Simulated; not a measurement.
# Rh: a line through a two-coordinate scan

Aim: follow the energy of Rh (P6_3/mmc, No. 194; 2 atoms in the cell) along one coordinate, total spin moment of the cell, held fixed, with the other held at volume per atom = 16.64 Å³.

This is Rh in the hcp structure; at room conditions it is fcc.

Program: an electronic-structure code. Level of theory: DFT PBE, scalar-relativistic, plane waves, PAW. These are calculated values, not measurements.

31 further runs of the same task are left out: 31 set aside as unsound or not needed. Runs told in other sessions of the task aren't counted.

## (1) The starting structure

The structure is hexagonal, space group P6_3/mmc (No. 194). The conventional cell has a = 2.725 Å, b = 2.725 Å, c = 4.385 Å, α = 90.00°, β = 90.00°, γ = 120.00°. Around Rh (site symmetry -6m2) lie 12 Rh at 2.70 to 2.72 Å.

Coordinates:

```cif
data_structure
_symmetry_space_group_name_H-M 'P 1'
_symmetry_Int_Tables_number 1
_cell_length_a 2.7249
_cell_length_b 2.7249
_cell_length_c 4.3851
_cell_angle_alpha 90.000
_cell_angle_beta 90.000
_cell_angle_gamma 120.000
_cell_volume 28.20
loop_
_atom_site_label
_atom_site_type_symbol
_atom_site_fract_x
_atom_site_fract_y
_atom_site_fract_z
_atom_site_occupancy
Rh1 Rh 0.66667 0.33333 0.75000 1
Rh2 Rh 0.33333 0.66667 0.25000 1
```

It goes back to an entry of the Materials Project, which need not be the stable form.

This cell was relaxed beforehand with the same method: volume 14.10 Å³/atom, gap on the mesh none (metal).

## (2) The scan

The energy is mapped over volume and a fixed ferromagnetic moment.

- volume per atom: 7 values from 11.56 to 16.64 Å³
- total spin moment of the cell, held fixed: 9 values from 0.00 to 2.00 μB

Nothing else is relaxed (shape and fractional coordinates fixed). Points are written as (first, second).

## (3) Grid point (16.64 Å³, 0.00 μB)

Input file input.yaml:

```yaml
crystal:
  lattice:
    - [2.8794130266, 0.0, 0.0]
    - [-1.4397065133, 2.493644829, 0.0]
    - [0.0, 0.0, 4.6338326521]
  atoms:
    - { symbol: Rh, position: [0.6666666667, 0.3333333333, 0.75] }
    - { symbol: Rh, position: [0.3333333333, 0.6666666667, 0.25] }
basis:
  ecutwfc: 420
kpoints:
  mp_grid: { grid: [21, 21, 12] }
hamiltonian:
  xc: pbe
  pseudopotentials: { kind: paw, paw: { folder: soft_1 } }
scf:
  occupations: { method: gaussian, width: 0.15 }
  lower_state_search: "off"
output:
  forces: true
  stress: true
  eigenvalues: true
```

Launch:

```bash
> dft run input.yaml --threads 2 --pin off --max-ram 4096MiB --backend cpu --events-out ev --progress --plain --runs-dir out
```

Standard output (excerpt; [...] marks lines left out):

```text
Warning: RAYON_NUM_THREADS=2 ignored (pool sized by the plan → 2); use --threads N
[...]
Pseudopotentials: kind: paw
Pseudopotential: Rh, paw, valence charge 17, recommended cutoff 420 eV (normal), <dir>
Functional definition: PBE
[...]
Crystal: 2 atoms, lattice volume = 33.272 Å³
Basis set: ecut = 420 eV, 639 PW (Γ), exchange–correlation on 40×40×64 points (8 copies of the dense FFT grid, shifted against one another)
Bands: 21, of which v1, the nominal top of the filled ones, is band 17 counted from 1 (16 counted from 0)
Symmetry: 24 space group operations
Space group: P63/mmc (ITA 194), of the structure as read, at distance tolerance 3.2e-5 Å
k-points: 336 of 5292
[...]
SCF iter   1: F=—  HF=-12806.244327 eV  |F-HF|=—  |Δ(HF+E_count)|=         —  Δρ=9.79e-2  dr2=3.45e0  ethr=3.10e-3  ⟨swp⟩=4.4  Hψ=26148  notcnv=0
[...]
SCF iter   8: F=-12805.306481 eV  HF=-12805.306481 eV  |F-HF|=1.94e-9  |Δ(HF+E_count)|=   1.54e-8  Δρ=5.40e-6  dr2=5.67e-9  ethr=2.94e-10  ⟨swp⟩=4.0  Hψ=22098  notcnv=0
[...]
SCF converged after 8 iterations
Free energy (F): -12805.306481 eV
[...]
E sigma→0 (E₀):  -12805.280737 eV
Entropy (-TS):   -0.051490 eV (-25.745 meV/atom)
Fermi energy:    17.510406 eV
[...]
--- Forces (eV/Å), atoms counted from 1 ---
  atom   1  Rh     0.00000000    -0.00000000     0.00000000
  atom   2  Rh    -0.00000000     0.00000000     0.00000000
[...]
--- Stress (GPa, compression-positive) ---
      -26.898645       0.000000       0.000000
       -0.000000     -26.898645       0.000000
        0.000000       0.000000     -27.565566
  P = ⅓ Tr σ = -27.1210 GPa (-271.210 kbar)
--- Band table (eV; the first three rows and the last of 336) ---
  k-point 0: bands = ["-60.9134", "-60.8622", "-28.9608", "-28.6154", "-28.6154", "-28.5732", "-28.5570", "-28.5570", "10.8230", "12.7624", "15.2372", "15.2734", "15.2734", "15.6593", "15.6593", "16.0686", "16.0686", "17.6112", "17.6112", "18.5371", "24.5100"]
[...]
```

Run time: 11 s. Hardware: 2 threads of Arm Neoverse N1, shared host; peak memory 0.43 GiB.

## (4) Point (16.64 Å³, 0.75 μB)

input.yaml: that of step 3 with these lines changed.

```diff
@@ -6,4 +6,4 @@
   atoms:
-    - { symbol: Rh, position: [0.6666666667, 0.3333333333, 0.75] }
-    - { symbol: Rh, position: [0.3333333333, 0.6666666667, 0.25] }
+    - { symbol: Rh, position: [0.6666666667, 0.3333333333, 0.75], spin: 0.375 }
+    - { symbol: Rh, position: [0.3333333333, 0.6666666667, 0.25], spin: 0.375 }
 basis:
@@ -22 +22,6 @@
   eigenvalues: true
+  populations: true
+magnetization:
+  spin_polarized: true
+  initial_magnetization: 0.75
+  spin_locking: { lock_magnetization: hard }
```

Launch:

```bash
> dft run input.yaml --threads 2 --pin off --max-ram 4096MiB --backend cpu --events-out ev --progress --plain --runs-dir out
```

Standard output (excerpt; [...] marks lines left out):

```text
Warning: output.stress: scf.convergence.dr2_threshold = 1e-7 eV (the SCF's general default) is looser than the 2e-10 eV advised for a printed stress (1e-10 eV for each atom of the cell: 2). What an SCF threshold leaves in a stress goes as its square root, and in the free energy as the [...]
Warning: RAYON_NUM_THREADS=2 ignored (pool sized by the plan → 2); use --threads N
[...]
[... 3 set-up lines as earlier in the session ...]
[...]
Crystal: 2 atoms, lattice volume = 33.272 Å³
Basis set: ecut = 420 eV, 639 PW (Γ), exchange–correlation on 40×40×64 points (8 copies of the dense FFT grid, shifted against one another)
Bands: 22, of which v1, the nominal top of the filled ones, is band 17 counted from 1 (16 counted from 0)
[... 2 set-up lines as earlier in the session ...]
Magnetic group: BNS 194.263 (UNI 1493), of the structure as read, at distance tolerance 3.2e-5 Å
k-points: 336 of 5292
[...]
Magnetization: 0.7500 μB (17.3750 up, 16.6250 down)
Absolute magnetization: 0.7817 μB (∫|ρ↑−ρ↓|, with the PAW one-centre terms)
Spin contamination: 0.0020 ħ² per cell (⟨S²⟩ above its minimum at these occupations)
Per-site moments (μB) at R_I (Å): [(0.380401253043807, 1.1762959813225669), (0.3804012530438074, 1.1762959813225669)]
Free energy (F): -12805.300023 eV
[...]
E sigma→0 (E₀):  -12805.273158 eV
Entropy (-TS):   -0.053731 eV (-26.865 meV/atom)
Fermi energy:    17.495918 (↑ 17.513513, ↓ 17.478322) eV
[...]
--- Forces (eV/Å), atoms counted from 1 ---
  atom   1  Rh    -0.00000000    -0.00000000     0.00000000
  atom   2  Rh     0.00000000     0.00000000     0.00000000
[...]
--- Stress (GPa, compression-positive) ---
      -26.318938      -0.000000       0.000000
        0.000000     -26.318938       0.000000
        0.000000       0.000000     -27.102942
  P = ⅓ Tr σ = -26.5803 GPa (-265.803 kbar)
--- Band table (eV; the first three rows and the last of 672) ---
[... band rows left out ...]
[...]
--- Löwdin populations: 2 sites ---
  site symbol       q [e]    m [muB]
     0     Rh     16.9007     0.3806
     1     Rh     16.9007     0.3806
  spilling = 0.005839 (of n_electrons = 34.000000)
```

It took 26 s on 2 threads of Arm Neoverse N1, shared host; peak memory 0.54 GiB.

## (5) Point (16.64 Å³, 1.00 μB)

input.yaml: that of step 4 with these lines changed.

```diff
@@ -6,4 +6,4 @@
   atoms:
-    - { symbol: Rh, position: [0.6666666667, 0.3333333333, 0.75], spin: 0.375 }
-    - { symbol: Rh, position: [0.3333333333, 0.6666666667, 0.25], spin: 0.375 }
+    - { symbol: Rh, position: [0.6666666667, 0.3333333333, 0.75], spin: 0.5 }
+    - { symbol: Rh, position: [0.3333333333, 0.6666666667, 0.25], spin: 0.5 }
 basis:
@@ -25,3 +25,3 @@
   spin_polarized: true
-  initial_magnetization: 0.75
+  initial_magnetization: 1.0
   spin_locking: { lock_magnetization: hard }
```

Launch:

```bash
> dft run input.yaml --threads 2 --pin off --max-ram 4096MiB --backend cpu --events-out ev --progress --plain --runs-dir out
```

Standard output (excerpt; [...] marks lines left out):

```text
Warning: output.stress: scf.convergence.dr2_threshold = 1e-7 eV (the SCF's general default) is looser than the 2e-10 eV advised for a printed stress (1e-10 eV for each atom of the cell: 2). What an SCF threshold leaves in a stress goes as its square root, and in the free energy as the [...]
Warning: RAYON_NUM_THREADS=2 ignored (pool sized by the plan → 2); use --threads N
[...]
[... 3 set-up lines as earlier in the session ...]
[...]
Crystal: 2 atoms, lattice volume = 33.272 Å³
Basis set: ecut = 420 eV, 639 PW (Γ), exchange–correlation on 40×40×64 points (8 copies of the dense FFT grid, shifted against one another)
Bands: 22, of which v1, the nominal top of the filled ones, is band 17 counted from 1 (16 counted from 0)
[... 2 set-up lines as earlier in the session ...]
Magnetic group: BNS 194.263 (UNI 1493), of the structure as read, at distance tolerance 3.2e-5 Å
k-points: 336 of 5292
[...]
Magnetization: 1.0000 μB (17.5000 up, 16.5000 down)
Absolute magnetization: 1.0413 μB (∫|ρ↑−ρ↓|, with the PAW one-centre terms)
Spin contamination: 0.0032 ħ² per cell (⟨S²⟩ above its minimum at these occupations)
Per-site moments (μB) at R_I (Å): [(0.5068965053221602, 1.1762959813225669), (0.50689650532216, 1.1762959813225669)]
Free energy (F): -12805.294749 eV
[...]
E sigma→0 (E₀):  -12805.267770 eV
Entropy (-TS):   -0.053959 eV (-26.979 meV/atom)
Fermi energy:    17.486307 (↑ 17.511179, ↓ 17.461435) eV
[...]
--- Forces (eV/Å), atoms counted from 1 ---
  atom   1  Rh    -0.00000000    -0.00000000     0.00000000
  atom   2  Rh    -0.00000000     0.00000000     0.00000000
[...]
--- Stress (GPa, compression-positive) ---
      -25.894317       0.000000       0.000000
        0.000000     -25.894317       0.000000
        0.000000       0.000000     -26.724176
  P = ⅓ Tr σ = -26.1709 GPa (-261.709 kbar)
--- Band table (eV; the first three rows and the last of 672) ---
[... band rows left out ...]
[...]
--- Löwdin populations: 2 sites ---
  site symbol       q [e]    m [muB]
     0     Rh     16.9007     0.5074
     1     Rh     16.9007     0.5074
  spilling = 0.005841 (of n_electrons = 34.000000)
```

Run time: 25 s. Hardware: 2 threads of Arm Neoverse N1, shared host; peak memory 0.54 GiB.

## (6) The run at (16.64 Å³, 1.25 μB)

input.yaml: that of step 5 with these lines changed.

```diff
@@ -6,4 +6,4 @@
   atoms:
-    - { symbol: Rh, position: [0.6666666667, 0.3333333333, 0.75], spin: 0.5 }
-    - { symbol: Rh, position: [0.3333333333, 0.6666666667, 0.25], spin: 0.5 }
+    - { symbol: Rh, position: [0.6666666667, 0.3333333333, 0.75], spin: 0.625 }
+    - { symbol: Rh, position: [0.3333333333, 0.6666666667, 0.25], spin: 0.625 }
 basis:
@@ -25,3 +25,3 @@
   spin_polarized: true
-  initial_magnetization: 1.0
+  initial_magnetization: 1.25
   spin_locking: { lock_magnetization: hard }
```

Launch:

```bash
> dft run input.yaml --threads 2 --pin off --max-ram 4096MiB --backend cpu --events-out ev --progress --plain --runs-dir out
```

Standard output (excerpt; [...] marks lines left out):

```text
[...]
SCF converged after 8 iterations
Stability checked in part: among states of this total moment the steps that led to this state did not find it unstable. No probe was made; neither looks for a lower state of another moment (fixed_total_moment; see scf.lower_state_search)
Magnetization: 1.2500 μB (17.6250 up, 16.3750 down)
Absolute magnetization: 1.3001 μB (∫|ρ↑−ρ↓|, with the PAW one-centre terms)
Spin contamination: 0.0047 ħ² per cell (⟨S²⟩ above its minimum at these occupations)
Per-site moments (μB) at R_I (Å): [(0.6331188753588002, 1.1762959813225669), (0.6331188753587997, 1.1762959813225669)]
Free energy (F): -12805.287378 eV
[...]
E sigma→0 (E₀):  -12805.260848 eV
Entropy (-TS):   -0.053060 eV (-26.530 meV/atom)
Fermi energy:    17.474219 (↑ 17.508907, ↓ 17.439530) eV
[...]
--- Forces (eV/Å), atoms counted from 1 ---
  atom   1  Rh     0.00000000    -0.00000000     0.00000000
  atom   2  Rh     0.00000000     0.00000000     0.00000000
[...]
--- Stress (GPa, compression-positive) ---
      -25.360782      -0.000000       0.000000
        0.000000     -25.360782       0.000000
        0.000000       0.000000     -26.229666
  P = ⅓ Tr σ = -25.6504 GPa (-256.504 kbar)
--- Band table (eV; the first three rows and the last of 672) ---
  k-point 0 ↑: bands = ["-61.1382", "-61.0872", "-29.1930", "-28.8521", "-28.8521", "-28.8085", "-28.7941", "-28.7941", "10.7976", "12.6278", "15.0384", "15.0703", "15.0703", "15.4500", "15.4500", "15.8512", "15.8512", "17.3767", "17.3767", "18.5330", "24.3703", "33.0962"]
[...]
--- Löwdin populations: 2 sites ---
  site symbol       q [e]    m [muB]
     0     Rh     16.9007     0.6340
     1     Rh     16.9007     0.6340
  spilling = 0.005840 (of n_electrons = 34.000000)
```

Wall time 26 s (2 threads of Arm Neoverse N1, shared host); peak memory 0.54 GiB.

## (7) The run at (16.64 Å³, 1.50 μB)

input.yaml: that of step 6 with these lines changed.

```diff
@@ -6,4 +6,4 @@
   atoms:
-    - { symbol: Rh, position: [0.6666666667, 0.3333333333, 0.75], spin: 0.625 }
-    - { symbol: Rh, position: [0.3333333333, 0.6666666667, 0.25], spin: 0.625 }
+    - { symbol: Rh, position: [0.6666666667, 0.3333333333, 0.75], spin: 0.75 }
+    - { symbol: Rh, position: [0.3333333333, 0.6666666667, 0.25], spin: 0.75 }
 basis:
@@ -25,3 +25,3 @@
   spin_polarized: true
-  initial_magnetization: 1.25
+  initial_magnetization: 1.5
   spin_locking: { lock_magnetization: hard }
```

Launch:

```bash
> dft run input.yaml --threads 2 --pin off --max-ram 4096MiB --backend cpu --events-out ev --progress --plain --runs-dir out
```

Standard output (excerpt; [...] marks lines left out):

```text
[...]
SCF converged after 8 iterations
Stability checked in part: among states of this total moment the steps that led to this state did not find it unstable. No probe was made; neither looks for a lower state of another moment (fixed_total_moment; see scf.lower_state_search)
Magnetization: 1.5000 μB (17.7500 up, 16.2500 down)
Absolute magnetization: 1.5578 μB (∫|ρ↑−ρ↓|, with the PAW one-centre terms)
Spin contamination: 0.0064 ħ² per cell (⟨S²⟩ above its minimum at these occupations)
Per-site moments (μB) at R_I (Å): [(0.7589870823797707, 1.1762959813225669), (0.7589870823797707, 1.1762959813225669)]
Free energy (F): -12805.276995 eV
[...]
E sigma→0 (E₀):  -12805.251508 eV
Entropy (-TS):   -0.050974 eV (-25.487 meV/atom)
Fermi energy:    17.458263 (↑ 17.507648, ↓ 17.408877) eV
[...]
--- Forces (eV/Å), atoms counted from 1 ---
  atom   1  Rh     0.00000000    -0.00000000     0.00000000
  atom   2  Rh     0.00000000     0.00000000     0.00000000
[...]
--- Stress (GPa, compression-positive) ---
      -24.717828      -0.000000       0.000000
        0.000000     -24.717828       0.000000
        0.000000       0.000000     -25.601667
  P = ⅓ Tr σ = -25.0124 GPa (-250.124 kbar)
--- Band table (eV; the first three rows and the last of 672) ---
  k-point 0 ↑: bands = ["-61.1763", "-61.1254", "-29.2306", "-28.8944", "-28.8944", "-28.8465", "-28.8364", "-28.8364", "10.7919", "12.6031", "15.0036", "15.0320", "15.0320", "15.4105", "15.4105", "15.8135", "15.8135", "17.3362", "17.3362", "18.5320", "24.3458", "33.0939"]
[...]
--- Löwdin populations: 2 sites ---
  site symbol       q [e]    m [muB]
     0     Rh     16.9008     0.7604
     1     Rh     16.9008     0.7604
  spilling = 0.005834 (of n_electrons = 34.000000)
```

Run time: 26 s. Hardware: 2 threads of Arm Neoverse N1, shared host; peak memory 0.54 GiB.

## (8) The run at (16.64 Å³, 2.00 μB)

input.yaml: that of step 7 with these lines changed.

```diff
@@ -6,4 +6,4 @@
   atoms:
-    - { symbol: Rh, position: [0.6666666667, 0.3333333333, 0.75], spin: 0.75 }
-    - { symbol: Rh, position: [0.3333333333, 0.6666666667, 0.25], spin: 0.75 }
+    - { symbol: Rh, position: [0.6666666667, 0.3333333333, 0.75], spin: 1.0 }
+    - { symbol: Rh, position: [0.3333333333, 0.6666666667, 0.25], spin: 1.0 }
 basis:
@@ -25,3 +25,3 @@
   spin_polarized: true
-  initial_magnetization: 1.5
+  initial_magnetization: 2.0
   spin_locking: { lock_magnetization: hard }
```

Launch:

```bash
> dft run input.yaml --threads 2 --pin off --max-ram 4096MiB --backend cpu --events-out ev --progress --plain --runs-dir out
```

Standard output (excerpt; [...] marks lines left out):

```text
Warning: output.stress: scf.convergence.dr2_threshold = 1e-7 eV (the SCF's general default) is looser than the 2e-10 eV advised for a printed stress (1e-10 eV for each atom of the cell: 2). What an SCF threshold leaves in a stress goes as its square root, and in the free energy as the [...]
Warning: RAYON_NUM_THREADS=2 ignored (pool sized by the plan → 2); use --threads N
[...]
[... 3 set-up lines as earlier in the session ...]
[...]
Crystal: 2 atoms, lattice volume = 33.272 Å³
Basis set: ecut = 420 eV, 639 PW (Γ), exchange–correlation on 40×40×64 points (8 copies of the dense FFT grid, shifted against one another)
Bands: 22, of which v1, the nominal top of the filled ones, is band 17 counted from 1 (16 counted from 0)
[... 2 set-up lines as earlier in the session ...]
Magnetic group: BNS 194.263 (UNI 1493), of the structure as read, at distance tolerance 3.2e-5 Å
k-points: 336 of 5292
[...]
Magnetization: 2.0000 μB (18.0000 up, 16.0000 down)
Absolute magnetization: 2.0702 μB (∫|ρ↑−ρ↓|, with the PAW one-centre terms)
Spin contamination: 0.0102 ħ² per cell (⟨S²⟩ above its minimum at these occupations)
Per-site moments (μB) at R_I (Å): [(1.0095471724315663, 1.1762959813225669), (1.009547172431566, 1.1762959813225669)]
Free energy (F): -12805.241925 eV
[...]
E sigma→0 (E₀):  -12805.218373 eV
Entropy (-TS):   -0.047104 eV (-23.552 meV/atom)
Fermi energy:    17.420263 (↑ 17.512621, ↓ 17.327904) eV
[...]
--- Forces (eV/Å), atoms counted from 1 ---
  atom   1  Rh    -0.00000000    -0.00000000     0.00000000
  atom   2  Rh     0.00000000     0.00000000     0.00000000
[...]
--- Stress (GPa, compression-positive) ---
      -23.036641       0.000000       0.000000
        0.000000     -23.036641       0.000000
        0.000000       0.000000     -23.906663
  P = ⅓ Tr σ = -23.3266 GPa (-233.266 kbar)
--- Band table (eV; the first three rows and the last of 672) ---
[... band rows left out ...]
[...]
--- Löwdin populations: 2 sites ---
  site symbol       q [e]    m [muB]
     0     Rh     16.9009     1.0130
     1     Rh     16.9009     1.0130
  spilling = 0.005829 (of n_electrons = 34.000000)
```

It took 25 s on 2 threads of Arm Neoverse N1, shared host; peak memory 0.54 GiB.

## (9) What came out

| total spin moment of the cell, held fixed (μB) | step | energy (meV/atom) | pressure (GPa) | absolute magnetic moment (μB per cell) |
| --- | --- | --- | --- | --- |
| 0.00 | 3 | 0 | −27.12 | 0.00 |
| 0.25 | – | 0.35 | −27.06 | 0.26 |
| 0.50 | – | 1.4 | −26.88 | 0.52 |
| 0.75 | 4 | 3.2 | −26.58 | 0.78 |
| 1.00 | 5 | 6 | −26.17 | 1.04 |
| 1.25 | 6 | 10 | −25.65 | 1.30 |
| 1.50 | 7 | 15 | −25.01 | 1.56 |
| 1.75 | – | 22 | −24.24 | 1.81 |
| 2.00 | 8 | 32 | −23.33 | 2.07 |

Energies count from the lowest point of the line. Rows without a step come from runs not printed here or follow by symmetry.

In words: The highest point computed, at 2.00 μB, lies 32 meV/atom above the lowest. This is one cut through a surface in two coordinates; the map's lowest point lies off it.
